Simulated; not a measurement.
# BH6NSn: one molecule under many settings, part 2 of 2

Gaussian basis; the settings change from run to run.

## Step 9: PBE-QIDH/def2-TZVP

Set apart from the defaults: charge +1, multiplicity 2.

in.yaml reads:

```yaml
crystal:
  periodic: [false, false, false]
  atoms:
    - {symbol: N, position_ang: [-0.620008, 1.189066, -1.100410]}
    - {symbol: B, position_ang: [0.313369, 0.194803, -0.868360]}
    - {symbol: Sn, position_ang: [0.324661, -0.905113, 1.093672]}
    - {symbol: H, position_ang: [-0.661808, 1.706994, -1.964178]}
    - {symbol: H, position_ang: [-1.320916, 1.469830, -0.434569]}
    - {symbol: H, position_ang: [1.100231, -0.054074, -1.735472]}
    - {symbol: H, position_ang: [1.805531, -0.745185, 1.936838]}
    - {symbol: H, position_ang: [0.051704, -2.585265, 0.913568]}
    - {symbol: H, position_ang: [-0.904264, -0.317557, 2.141911]}
basis:
  gaussian: {orbitals: def2-TZVP}
total_charge: 1
magnetization: {spin_polarized: true, initial_magnetization: 1}
hamiltonian: {xc: {name: PBE-QIDH}}
```

Command:

```bash
dft run in.yaml --threads 2 --pin off --events-out ev --progress --plain --max-ram 4352MiB
```

Log:

```text
Functional definition: PBE-QIDH
  name "PBE-QIDH"
  cite "Brémond, Sancho-García, Pérez-Jiménez & Adamo, J. Chem. Phys. 141, 031101 (2014) doi:10.1063/1.4890314"
  cite "Perdew, Burke & Ernzerhof, Phys. Rev. Lett. 77, 3865 (1996) doi:10.1103/PhysRevLett.77.3865"
  parameter a = 3^(-1/3)
  parameter c = 1/3
  exchange = (1 - a)*pbe_x + a*exact_x
  correlation = (1 - c)*pbe_c + c*(mp2_os + mp2_ss)
1173 factors; integrals over basis functions are off by at most 1.1e-3 eV
mean field evaluation 1: about -8064.0581 eV, gradient 4.3e1 eV
mean field evaluation 2: about -8064.1359 eV, gradient 4.3e1 eV
mean field evaluation 4: about -8071.1321 eV, gradient 1.2e1 eV
mean field evaluation 8: about -8072.1257 eV, gradient 8.8e-1 eV
mean field evaluation 16: about -8072.2220 eV, gradient 1.0e-1 eV
mean field evaluation 32: about -8072.2224 eV, gradient 1.7e-5 eV
mean field -8072.22236426 eV, -296.6487003378 hartree, gradient 7.8e-6 eV, S^2 0.759901; 1 other end points of the search recorded, 0 dependent functions left out
6 core orbitals not correlated: weight in the atoms' cores, before any rotation towards them, 1.000 or more for the frozen orbitals, at most 0.000 for the correlated occupied ones
reference -8072.22237948 eV, -296.6487008969 hartree; 14, 13 occupied and 128, 129 virtual orbitals, 1173 factors
second order -18.77576000 eV of doubles, -0.00000000 eV of singles
Total energy: -8078.48096614 eV, -296.8786997147 hartree
```

Run time: 10 s. Hardware: 2 threads of Arm Neoverse V2, shared host.

⟨S²⟩ 0.760.

## Step 10: B3LYP/def2-TZVPP

Set apart from the defaults: atoms shaken by 0.08 Å, D3(BJ) with three-body dispersion, the search for lower states set to off.

in.yaml reads:

```yaml
crystal:
  periodic: [false, false, false]
  atoms:
    - {symbol: N, position_ang: [-0.657715, 1.107038, -1.089685]}
    - {symbol: B, position_ang: [0.405175, 0.323415, -0.918240]}
    - {symbol: Sn, position_ang: [0.256798, -0.955696, 1.058425]}
    - {symbol: H, position_ang: [-0.618506, 1.648465, -1.994169]}
    - {symbol: H, position_ang: [-1.431365, 1.405733, -0.473507]}
    - {symbol: H, position_ang: [1.260656, 0.044741, -1.631886]}
    - {symbol: H, position_ang: [1.859981, -0.777975, 1.973288]}
    - {symbol: H, position_ang: [0.023347, -2.605919, 0.892178]}
    - {symbol: H, position_ang: [-0.990867, -0.361096, 2.147394]}
basis:
  gaussian: {orbitals: def2-TZVPP}
hamiltonian: {xc: {name: B3LYP}, dispersion: d3bjatm}
scf: {lower_state_search: off}
output: {forces: true}
```

Same command.

Log:

```text
Functional definition: B3LYP
  name "B3LYP"
  cite "Stephens, Devlin, Chabalowski & Frisch, J. Phys. Chem. 98, 11623 (1994) doi:10.1021/j100096a001"
  cite "Becke, Phys. Rev. A 38, 3098 (1988) doi:10.1103/PhysRevA.38.3098"
  cite "Lee, Yang & Parr, Phys. Rev. B 37, 785 (1988) doi:10.1103/PhysRevB.37.785"
  cite "Vosko, Wilk & Nusair, Can. J. Phys. 58, 1200 (1980) doi:10.1139/p80-159"
  parameter a0 = 0.2
  parameter ax = 0.72
  parameter ac = 0.81
  exchange = (1 - a0 - ax)*slater_x + ax*b88_x + a0*exact_x
  correlation = (1 - ac)*vwn_rpa_c + ac*lyp_c
these checks for a lower state are left out or cut short: stability, starts, cluster_reference, orbital_swaps, neighbouring_geometries, increment
1110 factors; their error is unknown
mean field evaluation 1: about -8091.3969 eV, gradient 6.0e1 eV
mean field evaluation 2: about -8080.4571 eV, gradient 8.8e1 eV
mean field evaluation 4: about -8098.5151 eV, gradient 4.6e0 eV
mean field evaluation 8: about -8098.5730 eV, gradient 3.0e-2 eV
mean field evaluation 16: about -8098.6328 eV, gradient 2.4e-4 eV
mean field -8098.63277787 eV, -297.6192651364 hartree, gradient 3.1e-6 eV, S^2 0.000000; 0 other end points of the search recorded, 0 dependent functions left out
the calculation of the forces begins
reference -8098.63307836 eV, -297.6192761789 hartree; 20, 20 occupied and 176, 176 virtual orbitals, 1110 factors
Total energy: -8098.90777539 eV, -297.6293711088 hartree
Atom 0 at    -0.657715     1.107038    -1.089685 Å, force    -1.603638     3.150151    -2.453575 eV/Å
Atom 1 at     0.405175     0.323415    -0.918240 Å, force     0.306667    -2.712007     2.894538 eV/Å
Atom 2 at     0.256798    -0.955696     1.058425 Å, force     1.326050     1.238073     0.519588 eV/Å
Atom 3 at    -0.618506     1.648465    -1.994169 Å, force    -0.655743    -0.464772     1.400553 eV/Å
Atom 4 at    -1.431365     1.405733    -0.473507 Å, force     1.008365    -0.621868    -0.550607 eV/Å
Atom 5 at     1.260656     0.044741    -1.631886 Å, force     0.595055     0.303576    -0.943275 eV/Å
Atom 6 at     1.859981    -0.777975     1.973288 Å, force    -1.131087    -0.179141    -0.511176 eV/Å
Atom 7 at     0.023347    -2.605919     0.892178 Å, force    -0.110902    -0.580603    -0.086310 eV/Å
Atom 8 at    -0.990867    -0.361096     2.147394 Å, force     0.265234    -0.133409    -0.269736 eV/Å
Dipole moment:    -0.343826     0.491736    -0.535676 e Å
Checks for a lower state left out: stability, starts, cluster_reference, orbital_swaps, neighbouring_geometries, increment
```

It took 3.2 s on 2 threads of Arm Neoverse V2, shared host.

Largest force 4.303 eV/Å, dipole 3.86 D.

## Step 11: The runs in one table

```
                 level  charge  multiplicity               geometry  functions  energy (eV)   time
    CAM-B3LYP/def2-SVP       0             1                relaxed         84    -8093.222  1.3 s
   revPBE0/def2-mTZVPP       0             1                 shaken        109    -8091.999    8 s
      PBE0-DH/def2-SVP       0             1                relaxed         84    -8088.552  3.2 s
rPW86-PBE/ANO-RCC-VTZP       0             3   shaken, point charge        212  -170380.489   68 s
        PBE/def2-TZVPP       1             2                relaxed        196    -8084.001   12 s
   PBE0-DH/def2-mTZVPP       0             1  relaxed, point charge        109    -8092.037   20 s
      revPBE0/def2-SVP       0             1                relaxed         84    -8094.614  1.6 s
    PBE-QIDH/def2-TZVP       1             2                relaxed        148    -8078.481   10 s
      B3LYP/def2-TZVPP       0             1                 shaken        196    -8098.908  3.2 s
```

## Step 12: Summary of results

The summary covers parts 1 to 2.

| quantity | value |
| --- | --- |
| runs | 9 |
| quickest | CAM-B3LYP/def2-SVP, 1.3 s |
| slowest | rPW86-PBE/ANO-RCC-VTZP, 68 s |
| spread of total energies, same state and geometry | 6.1 eV |
| dipole, same state and geometry | 3.09 to 3.11 D |

**Reading.** rPW86-PBE/ANO-RCC-VTZP took 52 times as long as CAM-B3LYP/def2-SVP. The jobs differ in tasks and options as well as level. Total energies at one charge and spin differ by 6 eV between levels, so only differences within one level mean anything. Some of these runs are scalar-relativistic and others not, which shifts the totals of all-electron atoms past neon by eV; core potentials, where a basis has them, take the core out of the total altogether. At the PBE0-D4/def2-TZVP geometry and in the same state, runs without warnings or point charges leave forces up to 0.34 eV/Å (revPBE0/def2-SVP), against 8.3 eV/Å where the atoms were moved.
